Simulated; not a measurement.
# C₂H₉GaS: single points with varied inputs

Aim: run C₂H₉GaS under a spread of inputs, and see what each costs and gives.

Program: an electronic-structure code, Gaussian basis. Level of theory: the settings change from run to run. These are calculated values, not measurements.

## Step 1: The geometry

The geometry comes from an earlier relaxation with PBE0-D4 in a triple-zeta def2 set; it is a stationary point, not always the lowest conformer.

SMILES `[CH3][GaH-]([CH3])[SH2+]`, 13 atoms, charge 0, spin multiplicity 1.

Atoms are counted from 1 here; the program's logs count them from 0.

Bond lengths: C1–Ga2 1.986 Å, C1–H5 1.093 Å, C1–H6 1.093 Å, C1–H7 1.094 Å, Ga2–C3 1.984 Å, Ga2–S4 2.661 Å, Ga2–H8 1.585 Å, C3–H9 1.094 Å, C3–H10 1.093 Å, C3–H11 1.092 Å, S4–H12 1.344 Å, S4–H13 1.343 Å. Angles: Ga2–C1–H5 112.3°, Ga2–C1–H6 111.9°, Ga2–C1–H7 109.5°, H5–C1–H6 108.6°, H5–C1–H7 107.1°, H6–C1–H7 107.2°, C1–Ga2–C3 119.3°, C1–Ga2–S4 98.1°, C1–Ga2–H8 118.5°, C3–Ga2–S4 96.9°, C3–Ga2–H8 119.1°, S4–Ga2–H8 92.7°, Ga2–C3–H9 109.4°, Ga2–C3–H10 112.0°, Ga2–C3–H11 112.1°, H9–C3–H10 107.2°, H9–C3–H11 107.3°, H10–C3–H11 108.6° and more.

## Step 2: RPBE/cc-pVTZ-DK

Options: relativity set to none.

File in.yaml:

```yaml
crystal:
  periodic: [false, false, false]
  atoms:
    - {symbol: C, position_ang: [-0.504569, 1.600537, -0.566335]}
    - {symbol: Ga, position_ang: [-0.160222, -0.353161, -0.669572]}
    - {symbol: C, position_ang: [1.673158, -1.033325, -0.336092]}
    - {symbol: S, position_ang: [-1.188454, -1.039933, 1.686637]}
    - {symbol: H, position_ang: [-1.566708, 1.829677, -0.451918]}
    - {symbol: H, position_ang: [0.043566, 2.067777, 0.256066]}
    - {symbol: H, position_ang: [-0.169383, 2.079975, -1.491309]}
    - {symbol: H, position_ang: [-1.187050, -1.260914, -1.465178]}
    - {symbol: H, position_ang: [2.278554, -0.903163, -1.238317]}
    - {symbol: H, position_ang: [2.171967, -0.488324, 0.469342]}
    - {symbol: H, position_ang: [1.678365, -2.097800, -0.092273]}
    - {symbol: H, position_ang: [-0.685249, -0.021611, 2.404299]}
    - {symbol: H, position_ang: [-2.363574, -0.414434, 1.509449]}
basis:
  gaussian: {orbitals: cc-pVTZ-DK}
hamiltonian: {xc: {name: RPBE}, pseudopotentials: {relativity: none}}
output: {forces: true}
```

Launch:

```sh
$ dft run in.yaml --threads 4 --pin off --events-out ev --progress --plain --max-ram 10444MiB
```

The program printed, cut to the lines that bear on the results:

```text
Functional definition: RPBE
  name "RPBE"
  cite "Hammer, Hansen & Nørskov, Phys. Rev. B 59, 7413 (1999) doi:10.1103/PhysRevB.59.7413"
  cite "Perdew, Burke & Ernzerhof, Phys. Rev. Lett. 77, 3865 (1996) doi:10.1103/PhysRevLett.77.3865"
[...]
1510 factors; their error is unknown
[...]
mean field -65130.15201761 eV, -2393.4889398444 hartree, gradient 6.8e-5 eV, S^2 0.000000; 0 other end points of the search recorded, 0 dependent functions left out
[...]
reference -65130.15206874 eV, -2393.4889417236 hartree; 34, 34 occupied and 229, 229 virtual orbitals, 1510 factors
WARN: the results are in doubt because the basis set is contracted for relativity, which is off
Total energy: -65130.15206874 eV, -2393.4889417236 hartree
Atom 0 at    -0.504569     1.600537    -0.566335 Å, force     0.058536    -0.427303    -0.024472 eV/Å
Atom 1 at    -0.160222    -0.353161    -0.669572 Å, force     0.570899     0.592780     0.713971 eV/Å
Atom 2 at     1.673158    -1.033325    -0.336092 Å, force    -0.445626     0.125360    -0.082274 eV/Å
Atom 3 at    -1.188454    -1.039933     1.686637 Å, force     0.140666    -0.540180    -0.238505 eV/Å
Atom 4 at    -1.566708     1.829677    -0.451918 Å, force    -0.252972     0.081813    -0.017382 eV/Å
Atom 5 at     0.043566     2.067777     0.256066 Å, force     0.110399     0.123394     0.192278 eV/Å
Atom 6 at    -0.169383     2.079975    -1.491309 Å, force    -0.029182     0.123257    -0.278145 eV/Å
Atom 7 at    -1.187050    -1.260914    -1.465178 Å, force    -0.319977    -0.307358    -0.316458 eV/Å
Atom 8 at     2.278554    -0.903163    -1.238317 Å, force     0.151853    -0.088185    -0.254598 eV/Å
Atom 9 at     2.171967    -0.488324     0.469342 Å, force     0.121059     0.103899     0.195382 eV/Å
Atom 10 at     1.678365    -2.097800    -0.092273 Å, force     0.036799    -0.265439     0.023196 eV/Å
Atom 11 at    -0.685249    -0.021611     2.404299 Å, force     0.124084     0.301324     0.124100 eV/Å
Atom 12 at    -2.363574    -0.414434     1.509449 Å, force    -0.266538     0.176638    -0.037094 eV/Å
Dipole moment:    -0.203700     0.125994     0.540365 e Å
In doubt: the basis set is contracted for relativity, which is off
```

Run time: 2.6 s. Hardware: 4 threads of Arm Neoverse V2, shared host.

Largest force 1.090 eV/Å, dipole 2.84 D. The log holds a warning on this run.

## Step 3: rPW86-PBE/x2c-TZVPPall

Set apart from the defaults: multiplicity 3, atoms shaken by 0.03 Å, D3(BJ) with three-body dispersion, relativity set to none, high accuracy, the search for lower states set to full.

File in.yaml:

```yaml
crystal:
  periodic: [false, false, false]
  atoms:
    - {symbol: C, position_ang: [-0.521035, 1.612300, -0.530444]}
    - {symbol: Ga, position_ang: [-0.184631, -0.355639, -0.655281]}
    - {symbol: C, position_ang: [1.664184, -1.009416, -0.324740]}
    - {symbol: S, position_ang: [-1.194531, -1.032434, 1.658526]}
    - {symbol: H, position_ang: [-1.520920, 1.823930, -0.499518]}
    - {symbol: H, position_ang: [-0.013824, 2.103385, 0.276474]}
    - {symbol: H, position_ang: [-0.182486, 2.056679, -1.457362]}
    - {symbol: H, position_ang: [-1.179329, -1.261458, -1.474531]}
    - {symbol: H, position_ang: [2.257386, -0.898516, -1.223458]}
    - {symbol: H, position_ang: [2.171523, -0.550286, 0.411895]}
    - {symbol: H, position_ang: [1.642166, -2.088220, -0.152571]}
    - {symbol: H, position_ang: [-0.708505, -0.012227, 2.406322]}
    - {symbol: H, position_ang: [-2.418415, -0.430722, 1.505789]}
basis:
  gaussian: {orbitals: x2c-TZVPPall}
magnetization: {spin_polarized: true, initial_magnetization: 2}
hamiltonian: {xc: {name: rPW86-PBE}, dispersion: d3bjatm, pseudopotentials: {relativity: none}}
accuracy: high
scf: {lower_state_search: full}
output: {forces: true}
```

Same command.

The program printed, cut to the lines that bear on the results:

```text
Functional definition: rPW86-PBE
  name "rPW86-PBE"
  cite "Murray, Lee & Langreth, J. Chem. Theory Comput. 5, 2754 (2009) doi:10.1021/ct900365q"
  cite "Perdew, Burke & Ernzerhof, Phys. Rev. Lett. 77, 3865 (1996) doi:10.1103/PhysRevLett.77.3865"
  parent pbe
[...]
4924 factors; integrals over basis functions are off by at most 7.0e-8 eV
[...]
mean field -65249.25661774 eV, -2397.8659531675 hartree, gradient 7.6e-9 eV, S^2 2.004975; 12 other end points of the search recorded, 0 dependent functions left out
[...]
reference -65249.25663421 eV, -2397.8659537728 hartree; 35, 33 occupied and 243, 245 virtual orbitals, 4924 factors
WARN: the results are in doubt because the basis set is contracted for relativity, which is off
Total energy: -65249.52706276 eV, -2397.8758918385 hartree
Atom 0 at    -0.521035     1.612300    -0.530444 Å, force     2.035784     0.275533     0.208545 eV/Å
[...]
Atom 3 at    -1.194531    -1.032434     1.658526 Å, force     2.185804    -2.899250    -1.566263 eV/Å
Atom 4 at    -1.520920     1.823930    -0.499518 Å, force    -2.913450     0.103686     0.447311 eV/Å
Atom 5 at    -0.013824     2.103385     0.276474 Å, force     0.345407     0.186575     0.563040 eV/Å
Atom 6 at    -0.182486     2.056679    -1.457362 Å, force     0.607537    -0.309841    -0.614488 eV/Å
Atom 7 at    -1.179329    -1.261458    -1.474531 Å, force     0.195097     0.045347     0.061824 eV/Å
Atom 8 at     2.257386    -0.898516    -1.223458 Å, force     0.203966     0.182018    -0.547778 eV/Å
Atom 9 at     2.171523    -0.550286     0.411895 Å, force     1.504538     1.819121     2.838510 eV/Å
Atom 10 at     1.642166    -2.088220    -0.152571 Å, force    -0.455454    -0.109941     0.184823 eV/Å
Atom 11 at    -0.708505    -0.012227     2.406322 Å, force    -0.348926     1.692888     1.201384 eV/Å
Atom 12 at    -2.418415    -0.430722     1.505789 Å, force    -1.910238     1.744937     0.277076 eV/Å
Dipole moment:     0.258371     0.346547    -0.075587 e Å
In doubt: the basis set is contracted for relativity, which is off
```

Wall time 1.8 min (4 threads of Arm Neoverse V2, shared host); peak memory 2.8 GiB.

Largest force 3.954 eV/Å, dipole 2.11 D, ⟨S²⟩ 2.005. The log holds a warning on this run.

## Step 4: HSE06/def2-TZVP

Options: D4 dispersion, high accuracy.

File in.yaml:

```yaml
crystal:
  periodic: [false, false, false]
  atoms:
    - {symbol: C, position_ang: [-0.504569, 1.600537, -0.566335]}
    - {symbol: Ga, position_ang: [-0.160222, -0.353161, -0.669572]}
    - {symbol: C, position_ang: [1.673158, -1.033325, -0.336092]}
    - {symbol: S, position_ang: [-1.188454, -1.039933, 1.686637]}
    - {symbol: H, position_ang: [-1.566708, 1.829677, -0.451918]}
    - {symbol: H, position_ang: [0.043566, 2.067777, 0.256066]}
    - {symbol: H, position_ang: [-0.169383, 2.079975, -1.491309]}
    - {symbol: H, position_ang: [-1.187050, -1.260914, -1.465178]}
    - {symbol: H, position_ang: [2.278554, -0.903163, -1.238317]}
    - {symbol: H, position_ang: [2.171967, -0.488324, 0.469342]}
    - {symbol: H, position_ang: [1.678365, -2.097800, -0.092273]}
    - {symbol: H, position_ang: [-0.685249, -0.021611, 2.404299]}
    - {symbol: H, position_ang: [-2.363574, -0.414434, 1.509449]}
basis:
  gaussian: {orbitals: def2-TZVP}
hamiltonian: {xc: {name: HSE06}, dispersion: d4}
accuracy: high
output: {forces: true}
```

Launched as before.

The program printed, cut to the lines that bear on the results:

```text
Functional definition: HSE06
  name "HSE06"
  cite "Heyd, Scuseria & Ernzerhof, J. Chem. Phys. 118, 8207 (2003) doi:10.1063/1.1564060"
  cite "Krukau, Vydrov, Izmaylov & Scuseria, J. Chem. Phys. 125, 224106 (2006) doi:10.1063/1.2404663"
  cite "Heyd & Scuseria, J. Chem. Phys. 120, 7274 (2004) doi:10.1063/1.1668634"
  cite "Ernzerhof & Perdew, J. Chem. Phys. 109, 3313 (1998) doi:10.1063/1.476928"
  cite "Perdew, Burke & Ernzerhof, Phys. Rev. Lett. 77, 3865 (1996) doi:10.1103/PhysRevLett.77.3865"
  parent pbe
[...]
  # The whole range is PBE's own exchange, as in plane waves. The composition of these papers is wPBEh.
[...]
3736 factors; integrals over basis functions are off by at most 1.9e-8 eV
126 factors; integrals over basis functions are off by at most 1.6e-9 eV
[...]
Atom 3 at    -1.188454    -1.039933     1.686637 Å, force     0.000246    -0.009430     0.000557 eV/Å
Atom 4 at    -1.566708     1.829677    -0.451918 Å, force    -0.004441     0.001791     0.000283 eV/Å
Atom 5 at     0.043566     2.067777     0.256066 Å, force     0.002361     0.003014     0.003345 eV/Å
Atom 6 at    -0.169383     2.079975    -1.491309 Å, force     0.001538     0.002774    -0.004058 eV/Å
Atom 7 at    -1.187050    -1.260914    -1.465178 Å, force    -0.006497    -0.005816    -0.004863 eV/Å
Atom 8 at     2.278554    -0.903163    -1.238317 Å, force     0.002882     0.000664    -0.003716 eV/Å
Atom 9 at     2.171967    -0.488324     0.469342 Å, force     0.002879     0.001895     0.002758 eV/Å
Atom 10 at     1.678365    -2.097800    -0.092273 Å, force     0.000960    -0.005049     0.000883 eV/Å
Atom 11 at    -0.685249    -0.021611     2.404299 Å, force     0.002206     0.004715     0.004277 eV/Å
Atom 12 at    -2.363574    -0.414434     1.509449 Å, force    -0.005786     0.002631     0.000059 eV/Å
Dipole moment:    -0.210623     0.134772     0.533695 e Å
```

It took 13 s on 4 threads of Arm Neoverse V2, shared host; peak memory 1.3 GiB.

Largest force 0.010 eV/Å, dipole 2.83 D.

## Step 5: SPW92/def2-SVPD

Set apart from the defaults: density fitting with def2-universal-jkfit, a grid of angular degree 11.

in.yaml, as its differences from that of step 4:

```diff
@@ -17,5 +17,4 @@
 basis:
-  gaussian: {orbitals: def2-TZVP}
-hamiltonian: {xc: {name: HSE06}, dispersion: d4}
-accuracy: high
+  gaussian: {orbitals: def2-SVPD, fitting: {mean_field: def2-universal-jkfit}, final_grid: {core_spheres: 5, valence_spheres: 4, degree: 11}}
+hamiltonian: {xc: {name: SPW92}}
 output: {forces: true}
```

Same command.

The program printed, cut to the lines that bear on the results:

```text
Functional definition: SPW92
  name "SPW92"
  cite "Dirac, Proc. Camb. Phil. Soc. 26, 376 (1930) doi:10.1017/S0305004100016108"
  cite "Slater, Phys. Rev. 81, 385 (1951) doi:10.1103/PhysRev.81.385"
  cite "Perdew & Wang, Phys. Rev. B 45, 13244 (1992) doi:10.1103/PhysRevB.45.13244"
[...]
706 factors; integrals over basis functions are off by at most 3.3e-1 eV
[...]
mean field -65281.19882200 eV, -2399.0398075227 hartree, gradient 3.2e-5 eV, S^2 0.000000; 0 other end points of the search recorded, 0 dependent functions left out
[...]
reference -65281.19889072 eV, -2399.0398100479 hartree; 34, 34 occupied and 143, 143 virtual orbitals, 706 factors
Total energy: -65281.19889072 eV, -2399.0398100479 hartree
Atom 0 at    -0.504569     1.600537    -0.566335 Å, force     0.154385    -1.160352    -0.129045 eV/Å
[...]
Atom 3 at    -1.188454    -1.039933     1.686637 Å, force     0.454265    -0.678990    -0.433655 eV/Å
Atom 4 at    -1.566708     1.829677    -0.451918 Å, force    -0.539379     0.086602     0.107198 eV/Å
Atom 5 at     0.043566     2.067777     0.256066 Å, force     0.250637     0.289629     0.455836 eV/Å
Atom 6 at    -0.169383     2.079975    -1.491309 Å, force     0.209895     0.314959    -0.457923 eV/Å
Atom 7 at    -1.187050    -1.260914    -1.465178 Å, force     0.051896     0.044066     0.072077 eV/Å
Atom 8 at     2.278554    -0.903163    -1.238317 Å, force     0.267985     0.182568    -0.465277 eV/Å
Atom 9 at     2.171967    -0.488324     0.469342 Å, force     0.269108     0.268108     0.455179 eV/Å
Atom 10 at     1.678365    -2.097800    -0.092273 Å, force    -0.069089    -0.549215     0.158808 eV/Å
Atom 11 at    -0.685249    -0.021611     2.404299 Å, force     0.199766     0.473481     0.301856 eV/Å
Atom 12 at    -2.363574    -0.414434     1.509449 Å, force    -0.532854     0.302525    -0.069691 eV/Å
Dipole moment:    -0.198618     0.138327     0.517644 e Å
```

It took 0.65 s on 4 threads of Arm Neoverse V2, shared host.

Largest force 1.178 eV/Å, dipole 2.74 D.

## Step 6: LC-wPBE/pcseg-2

Options: charge -1, multiplicity 2, restricted open-shell orbitals, coordinates scaled by 1.12.

File in.yaml:

```yaml
crystal:
  periodic: [false, false, false]
  atoms:
    - {symbol: C, position_ang: [-0.565118, 1.792601, -0.634295]}
    - {symbol: Ga, position_ang: [-0.179449, -0.395540, -0.749920]}
    - {symbol: C, position_ang: [1.873937, -1.157324, -0.376423]}
    - {symbol: S, position_ang: [-1.331069, -1.164725, 1.889033]}
    - {symbol: H, position_ang: [-1.754713, 2.049239, -0.506148]}
    - {symbol: H, position_ang: [0.048794, 2.315910, 0.286794]}
    - {symbol: H, position_ang: [-0.189709, 2.329572, -1.670267]}
    - {symbol: H, position_ang: [-1.329496, -1.412224, -1.640999]}
    - {symbol: H, position_ang: [2.551981, -1.011543, -1.386915]}
    - {symbol: H, position_ang: [2.432603, -0.546923, 0.525663]}
    - {symbol: H, position_ang: [1.879769, -2.349536, -0.103346]}
    - {symbol: H, position_ang: [-0.767479, -0.024205, 2.692815]}
    - {symbol: H, position_ang: [-2.647202, -0.464166, 1.690583]}
basis:
  gaussian: {orbitals: pcseg-2}
total_charge: -1
magnetization: {spin_polarized: false, initial_magnetization: 1}
hamiltonian: {xc: {name: LC-wPBE}}
output: {forces: true}
```

Launched as before.

The program printed, cut to the lines that bear on the results:

```text
Functional definition: LC-wPBE
  name "LC-wPBE"
  cite "Vydrov & Scuseria, J. Chem. Phys. 125, 234109 (2006) doi:10.1063/1.2409292"
  cite "Heyd & Scuseria, J. Chem. Phys. 120, 7274 (2004) doi:10.1063/1.1668634"
  cite "Ernzerhof & Perdew, J. Chem. Phys. 109, 3313 (1998) doi:10.1063/1.476928"
  cite "Perdew, Burke & Ernzerhof, Phys. Rev. Lett. 77, 3865 (1996) doi:10.1103/PhysRevLett.77.3865"
  parent pbe
[...]
1416 factors; their error is unknown
473 factors; integrals over basis functions are off by at most 6.4e-5 eV
[...]
mean field -65422.28170628 eV, -2404.2245078904 hartree, gradient 8.2e-6 eV, S^2 0.750000; 11 other end points of the search recorded, 0 dependent functions left out
[...]
reference -65422.28170629 eV, -2404.2245078908 hartree; 35, 34 occupied and 228, 229 virtual orbitals, 1416 factors
Total energy: -65422.28170629 eV, -2404.2245078908 hartree
[...]
Atom 3 at    -1.331069    -1.164725     1.889033 Å, force    -2.813709     0.642456    -1.892950 eV/Å
Atom 4 at    -1.754713     2.049239    -0.506148 Å, force     3.151186    -0.757854    -0.279422 eV/Å
Atom 5 at     0.048794     2.315910     0.286794 Å, force    -1.708034    -1.516793    -2.387991 eV/Å
Atom 6 at    -0.189709     2.329572    -1.670267 Å, force    -0.970034    -1.304123     2.577109 eV/Å
Atom 7 at    -1.329496    -1.412224    -1.640999 Å, force     1.414509     1.203914     0.734809 eV/Å
Atom 8 at     2.551981    -1.011543    -1.386915 Å, force    -1.663155    -0.404313     2.570679 eV/Å
Atom 9 at     2.432603    -0.546923     0.525663 Å, force    -1.577310    -1.623926    -2.361340 eV/Å
Atom 10 at     1.879769    -2.349536    -0.103346 Å, force    -0.080928     3.162907    -0.692518 eV/Å
Atom 11 at    -0.767479    -0.024205     2.692815 Å, force     0.595290     1.072116     0.880827 eV/Å
Atom 12 at    -2.647202    -0.464166     1.690583 Å, force     2.639526    -1.441461     0.327744 eV/Å
Dipole moment:     0.311306     0.024705    -1.217234 e Å
```

Run time: 23 s. Hardware: 4 threads of Arm Neoverse V2, shared host; peak memory 1.1 GiB.

Largest force 3.452 eV/Å.

## Step 7: HSE06/def2-TZVP

Set apart from the defaults: unrestricted orbitals, D3(BJ) dispersion, the search for lower states set to light.

File in.yaml:

```yaml
crystal:
  periodic: [false, false, false]
  atoms:
    - {symbol: C, position_ang: [-0.504569, 1.600537, -0.566335]}
    - {symbol: Ga, position_ang: [-0.160222, -0.353161, -0.669572]}
    - {symbol: C, position_ang: [1.673158, -1.033325, -0.336092]}
    - {symbol: S, position_ang: [-1.188454, -1.039933, 1.686637]}
    - {symbol: H, position_ang: [-1.566708, 1.829677, -0.451918]}
    - {symbol: H, position_ang: [0.043566, 2.067777, 0.256066]}
    - {symbol: H, position_ang: [-0.169383, 2.079975, -1.491309]}
    - {symbol: H, position_ang: [-1.187050, -1.260914, -1.465178]}
    - {symbol: H, position_ang: [2.278554, -0.903163, -1.238317]}
    - {symbol: H, position_ang: [2.171967, -0.488324, 0.469342]}
    - {symbol: H, position_ang: [1.678365, -2.097800, -0.092273]}
    - {symbol: H, position_ang: [-0.685249, -0.021611, 2.404299]}
    - {symbol: H, position_ang: [-2.363574, -0.414434, 1.509449]}
basis:
  gaussian: {orbitals: def2-TZVP}
magnetization: {spin_polarized: true, initial_magnetization: 0}
hamiltonian: {xc: {name: HSE06}, dispersion: d3bj}
scf: {lower_state_search: light}
```

The command is unchanged.

The program printed, cut to the lines that bear on the results:

```text
Functional definition: HSE06
  name "HSE06"
  cite "Heyd, Scuseria & Ernzerhof, J. Chem. Phys. 118, 8207 (2003) doi:10.1063/1.1564060"
  cite "Krukau, Vydrov, Izmaylov & Scuseria, J. Chem. Phys. 125, 224106 (2006) doi:10.1063/1.2404663"
  cite "Heyd & Scuseria, J. Chem. Phys. 120, 7274 (2004) doi:10.1063/1.1668634"
  cite "Ernzerhof & Perdew, J. Chem. Phys. 109, 3313 (1998) doi:10.1063/1.476928"
  cite "Perdew, Burke & Ernzerhof, Phys. Rev. Lett. 77, 3865 (1996) doi:10.1103/PhysRevLett.77.3865"
  parent pbe
[...]
  # The whole range is PBE's own exchange, as in plane waves. The composition of these papers is wPBEh.
[...]
1440 factors; their error is unknown
107 factors; integrals over basis functions are off by at most 3.9e-7 eV
[...]
mean field -65421.69224610 eV, -2404.2028456285 hartree, gradient 2.1e-5 eV, S^2 0.000000; 0 other end points of the search recorded, 0 dependent functions left out
reference -65421.69229372 eV, -2404.2028473785 hartree; 34, 34 occupied and 167, 167 virtual orbitals, 1440 factors
Total energy: -65421.89023196 eV, -2404.2101214746 hartree
```

It took 4.4 s on 4 threads of Arm Neoverse V2, shared host; peak memory 0.84 GiB.

⟨S²⟩ 0.000.

## Step 8: B2PLYP/aug-cc-pVTZ

Set apart from the defaults: density fitting with cc-pVTZ-jkfit, the search for lower states set to off.

in.yaml, as its differences from that of step 7:

```diff
@@ -17,5 +17,5 @@
 basis:
-  gaussian: {orbitals: def2-TZVP}
-magnetization: {spin_polarized: true, initial_magnetization: 0}
-hamiltonian: {xc: {name: HSE06}, dispersion: d3bj}
-scf: {lower_state_search: light}
+  gaussian: {orbitals: aug-cc-pVTZ, fitting: {mean_field: cc-pVTZ-jkfit}}
+hamiltonian: {xc: {name: B2PLYP}}
+scf: {lower_state_search: off}
+output: {forces: true}
```

Same command.

The program printed, cut to the lines that bear on the results:

```text
Functional definition: B2PLYP
  name "B2PLYP"
  cite "Grimme, J. Chem. Phys. 124, 034108 (2006) doi:10.1063/1.2148954"
  cite "Becke, Phys. Rev. A 38, 3098 (1988) doi:10.1103/PhysRevA.38.3098"
  cite "Lee, Yang & Parr, Phys. Rev. B 37, 785 (1988) doi:10.1103/PhysRevB.37.785"
[...]
756 factors; integrals over basis functions are off by at most 7.1e-1 eV
[...]
mean field -65413.92110864 eV, -2403.9172615943 hartree, gradient 3.9e-6 eV, S^2 0.000000; 0 other end points of the search recorded, 0 dependent functions left out
16 core orbitals not correlated: weight in the atoms' cores, before any rotation towards them, 1.000 or more for the frozen orbitals, at most 0.000 for the correlated occupied ones
reference -65413.92133675 eV, -2403.9172699773 hartree; 18, 18 occupied and 374, 374 virtual orbitals, 756 factors
second order -25.32829263 eV of doubles, -0.00000000 eV of singles
[...]
Atom 4 at    -1.566708     1.829677    -0.451918 Å, force     0.089952    -0.013627    -0.006286 eV/Å
Atom 5 at     0.043566     2.067777     0.256066 Å, force    -0.050525    -0.037856    -0.066608 eV/Å
Atom 6 at    -0.169383     2.079975    -1.491309 Å, force    -0.027035    -0.037720     0.073661 eV/Å
Atom 7 at    -1.187050    -1.260914    -1.465178 Å, force     0.075400     0.064953     0.044392 eV/Å
Atom 8 at     2.278554    -0.903163    -1.238317 Å, force    -0.047932    -0.011154     0.073485 eV/Å
Atom 9 at     2.171967    -0.488324     0.469342 Å, force    -0.041136    -0.049447    -0.064745 eV/Å
Atom 10 at     1.678365    -2.097800    -0.092273 Å, force     0.006480     0.089385    -0.017850 eV/Å
Atom 11 at    -0.685249    -0.021611     2.404299 Å, force    -0.003261    -0.036678    -0.006329 eV/Å
Atom 12 at    -2.363574    -0.414434     1.509449 Å, force     0.017476    -0.030874     0.007158 eV/Å
Dipole moment:    -0.208843     0.114892     0.521181 e Å
Checks for a lower state left out: starts, cluster_reference, orbital_swaps, neighbouring_geometries, increment
```

Wall time 25 s (4 threads of Arm Neoverse V2, shared host); peak memory 1.3 GiB.

Largest force 0.168 eV/Å, dipole 2.75 D.

(Continued in part 2 of 2.)
